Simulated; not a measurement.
**CoSn (P6/mmm): relaxation of cell and ions in Python**

Wanted for CoSn (P6/mmm): a relaxation of cell and ions.

Program: an electronic-structure code through its Python package. Level of theory: DFT PBE, plane waves, PAW. These are calculated values, not measurements.

### Step 1. The system

The structure is hexagonal, space group P6/mmm (No. 191). Conventional cell: a = 5.246 Å, b = 5.246 Å, c = 4.188 Å, α = 90.00°, β = 90.00°, γ = 120.00°. Around Co (site symmetry mmm) lie 6 Sn at 2.58 to 2.62 Å and 4 Co at 2.62 Å. Sn (site symmetry -6m2) has 6 Co at 2.58 Å as nearest neighbours. Sn (site symmetry 6/mmm) has 6 Co at 2.62 Å as nearest neighbours.

The script reads cosn.xyz:

```xyz
6
Lattice="5.24603993 0.0 0.0 -2.62301996 4.54320385 0.0 0.0 0.0 4.1875903" Properties=species:S:1:pos:R:3:initial_magmoms:R:1 pbc="T T T"
Co   -1.31150998    2.27160192    0.00000000  2.50
Co    1.31150998    2.27160192    0.00000000  2.50
Co    2.62301996    0.00000000    0.00000000  2.50
Sn    2.62301999    1.51440127    2.09379515  0.00
Sn   -0.00000003    3.02880258    2.09379515  0.00
Sn    0.00000000    0.00000000    0.00000000  0.00
```

### Step 2. The code

cosn_vcrelax.py reads:

```python
from pathlib import Path
import warnings

import dft as az
from ase import Atoms
from ase.io import write
import numpy as np

def edges_and_angles(cell):
    cell = np.asarray(cell)
    a, b, c = np.linalg.norm(cell, axis=1)
    cosines = cell[1] @ cell[2] / (b * c), cell[0] @ cell[2] / (a * c), cell[0] @ cell[1] / (a * b)
    return (a, b, c, *np.degrees(np.arccos(cosines)))

warnings.simplefilter("ignore", az.DeckWarning)

structure = az.Crystal.from_extxyz("cosn.xyz")

job = (
    structure.calculation()
    .functional("pbe")
    .kpoints(7, 7, 7)
    .occupations(az.OccupationsMethod.FERMI_DIRAC, width=0.1)
    .spin("collinear")
    .relax(force_tolerance=0.03, fix_cell=["angles"])
)
steps = []


def collect(event):
    if event["event"] == "relax_step":
        steps.append(event["data"])


done = job.session().plan().execute(on_event=collect)
rep = done.report
print("step   energy (eV)     max comp. (eV/A)   P (GPa)  SCF")
for s in steps:
    print(f"{s['step']:4d} {s['lagrangian_ev']:15.5f} {s['allowed_force_max_ev_ang']:12.4f} {s['pressure_gpa']:10.3f} {s['n_scf']:5d}")

first, last = steps[0], steps[-1]
symbols = [site.symbol for site in done.lattice.sites]
print(f"energy gained {first['lagrangian_ev'] - last['lagrangian_ev']:.4f} eV in {len(steps) - 1} steps")
for label, vectors in (("before", first["cell_ang"]), ("after", done.lattice.cell_ang)):
    print(label, "a b c (A) {:.4f} {:.4f} {:.4f}  angles {:.2f} {:.2f} {:.2f}".format(*edges_and_angles(vectors)), f" V = {abs(np.linalg.det(vectors)):.3f} A^3")
print("final stress xx yy zz (GPa, compression positive):", np.round(np.diag(rep["stress_gpa"]), 3) + 0.0)

relaxed = Atoms(symbols, positions=[site.position_ang for site in done.lattice.sites], cell=done.lattice.cell_ang, pbc=True)
write("relaxed.vasp", relaxed, format="vasp")

change = np.array(last["positions_ang"]) @ np.linalg.inv(last["cell_ang"]) - np.array(first["positions_ang"]) @ np.linalg.inv(first["cell_ang"])
moved = np.linalg.norm(change @ np.array(last["cell_ang"]), axis=1)
print("displacement within the cell, strain taken out (A):", " ".join(f"{s}:{d:.3f}" for s, d in zip(symbols, moved)))

print("atom   start x y z (A)              end x y z (A)")
for symbol, a, b in zip(symbols, first["positions_ang"], last["positions_ang"]):
    print(f"{symbol:3s}", " ".join(f"{v:8.4f}" for v in a), "  ", " ".join(f"{v:8.4f}" for v in b))

print(f"free energy      {rep['free_energy_ev']:.5f} eV")
print(f"per atom         {rep['free_energy_ev'] / len(done.lattice.sites):.5f} eV")
print(f"SCF iterations   {rep['n_iterations']}  (converged: {rep['converged']})")

lines = ["| quantity | value |", "|---|---|"]
lines.append(f"| free energy per atom | {rep['free_energy_ev'] / len(done.lattice.sites):.4f} eV |")
lines.append(f"| Fermi level | {rep['fermi_energy_ev']:.3f} eV |")
lines.append(f"| volume per atom | {rep['setup']['cell_volume_ang3'] / len(done.lattice.sites):.3f} A^3 |")
lines.append(f"| valence electrons | {rep['n_electrons']:g} |")
Path("summary.md").write_text("\n".join(lines) + "\n")
```

### Step 3. What the engine is handed

The package turns the script's settings into the engine's input:

```yaml
crystal:
  lattice:
    - [5.24603993, 0.0, 0.0]
    - [-2.62301996, 4.54320385, 0.0]
    - [0.0, 0.0, 4.1875903]
  atoms:
    - { symbol: Co, position: [-5.502724646706802e-10, 0.49999999889945507, 0.0], spin: 2.5 }
    - { symbol: Co, position: [0.4999999984966277, 0.49999999889945507, 0.0], spin: 2.5 }
    - { symbol: Co, position: [0.4999999990469001, 0.0, 0.0], spin: 2.5 }
    - { symbol: Sn, position: [0.6666666696470728, 0.3333333303985468, 0.5], spin: 0.0 }
    - { symbol: Sn, position: [0.33333332844672736, 0.666666669601453, 0.5], spin: 0.0 }
    - { symbol: Sn, position: [0.0, 0.0, 0.0], spin: 0.0 }
kpoints:
  mp_grid:
    grid: [7, 7, 7]
hamiltonian:
  xc: pbe
magnetization:
  spin_polarized: true
scf:
  occupations:
    method: fermi_dirac
    width: 0.1
relax:
  f_tol: 0.03
  cell:
    fix: [angles]
```

### Step 4. The run

Run with:

```console
$ python cosn_vcrelax.py
```

What it wrote:

```text
RunWarning: the starting moments were not kept: the SCF closed with an absolute magnetisation of 2.7e-6 μB, where they sum to 7.5 μB in size (3 sites). That is at most 0.1 of that sum. Measured as dr2_m measures the in/out step, that magnetisation stands [...]
step   energy (eV)     max comp. (eV/A)   P (GPa)  SCF
   1    -33451.62533       0.0000      4.156    20
   2    -33451.66162       0.0000     -0.583    12
   3    -33451.66292       0.0000     -0.035     9
   4    -33451.66295       0.0000     -0.000     9
   5    -33451.66506       0.0000      0.009    13
energy gained 0.0397 eV in 4 steps
before a b c (A) 5.2460 5.2460 4.1876  angles 90.00 90.00 120.00  V = 99.806 A^3
after a b c (A) 5.2906 5.2906 4.2444  angles 90.00 90.00 120.00  V = 102.884 A^3
final stress xx yy zz (GPa, compression positive): [0.009 0.009 0.009]
displacement within the cell, strain taken out (A): Co:0.000 Co:0.000 Co:0.000 Sn:0.000 Sn:0.000 Sn:0.000
atom   start x y z (A)              end x y z (A)
Co   -1.3115   2.2716   0.0000     -1.3226   2.2909   0.0000
Co    1.3115   2.2716   0.0000      1.3226   2.2909   0.0000
Co    2.6230  -0.0000   0.0000      2.6453  -0.0000   0.0000
Sn    2.6230   1.5144   2.0938      2.6453   1.5273   2.1222
Sn    0.0000   3.0288   2.0938     -0.0000   3.0545   2.1222
Sn   -0.0000  -0.0000   0.0000     -0.0000  -0.0000   0.0000
free energy      -33451.66506 eV
per atom         -5575.27751 eV
SCF iterations   13  (converged: True)
```

(Warnings from the package without file and line, shortened, repeats left out.)

Run time: 4.9 min. Hardware: 1 thread of Arm Neoverse V2, shared host; peak memory 0.93 GiB.

File relaxed.vasp afterwards:

```text
Co Sn
 1.0000000000000000
     5.2905704616880005   -0.0000000029112553    0.0000000000000000
    -2.6452852283227792    4.5817684217890022    0.0000000000000000
     0.0000000000000000    0.0000000000000000    4.2443800323325620
 Co  Sn
   3   3
Cartesian
 -1.3226426141613894  2.2908842108945011  0.0000000000000000
  1.3226426166826104  2.2908842094388735  0.0000000000000000
  2.6452852308439998 -0.0000000014556277  0.0000000000000000
  2.6452852386872783  1.5272561346123883  2.1221900161662810
 -0.0000000053220557  3.0545122842653583  2.1221900161662810
 -0.0000000000000001 -0.0000000000000000  0.0000000000000000
```

summary.md, as written:

```text
| quantity | value |
|---|---|
| free energy per atom | -5575.2775 eV |
| Fermi level | 14.652 eV |
| volume per atom | 17.147 A^3 |
| valence electrons | 93 |
```

### Step 5. Size and end state of the run

From the engine's report, whether the script printed it or not:

| item | value |
| --- | --- |
| SCF cycles in all | 63 |
| k-points solved | 64 |
| plane waves | 2025 |
| bands | 61 |
| valence electrons | 93 |
| free energy (eV) | -33451.66506 |
| Fermi level (eV) | 14.652 |
| pressure (GPa; positive when compressed) | 0.01 |

### Step 6. How the relaxation went

The steps of the relaxation:

| step | E - E(step 1) (eV/cell) | largest force component (eV/Å) | pressure (GPa) | volume (Å³) |
| --- | --- | --- | --- | --- |
| 1 | 0.0000 | 0.0000 | 4.16 | 99.81 |
| 2 | -0.0363 | 0.0000 | -0.58 | 103.36 |
| 3 | -0.0376 | 0.0000 | -0.03 | 102.91 |
| 4 | -0.0376 | 0.0000 | 0.00 | 102.88 |
| 5 | -0.0397 | 0.0000 | 0.01 | 102.88 |

Step 1 is the start. Step 5 repeats the geometry before it on a plane-wave basis chosen anew for that cell, so its energy need not be comparable with the rows above.

|  | before | after | change |
| --- | --- | --- | --- |
| a (Å) | 5.246 | 5.291 | +0.8 % |
| b (Å) | 5.246 | 5.291 | +0.8 % |
| c (Å) | 4.188 | 4.244 | +1.4 % |
| volume (Å³/atom) | 16.63 | 17.15 | +3.1 % |
| shortest distance (Å) | 2.584 | 2.615 | +1.2 % |
| space group (0.01 Å) | P6/mmm | P6/mmm | same |

### Step 7. Outcome

```
                                         quantity                                                                       value
                                      free energy                                         -33451.6651 eV (-5575.2775 eV/atom)
                           moment, net / absolute                                                     0.00 / 0.00 μB per cell
                          moves of the relaxation                                                                           3
energy gained (ahead of the last change of basis)                                                                6.3 meV/atom
                     last largest force component                                                                 0.0000 eV/Å
                        relaxed conventional cell  a = 5.291 Å, b = 5.291 Å, c = 4.244 Å, α = 90.00°, β = 90.00°, γ = 120.00°
                           space group at the end                                                                      P6/mmm
```

What this shows: The volume grew by 3.1 % over 3 moves, and the space group stayed P6/mmm. The starting moments died away: the state reached is non-magnetic. The SCF didn't keep the moments it started from (some shrank, vanished or turned); what is printed is the state reached. Forces vanish by symmetry, so the ions can't move, and the end may be a saddle. Energies along a relaxation are free energies. Rows at an unchanged volume are solved on a plane-wave basis chosen afresh for that cell, so the energy jumps there and such rows are no steps of the walk. This cell is a computed structure, which may not be the phase found in nature. The starting moments were not kept in at least one run, so it stands on a weaker or other magnetic state than the one typed.
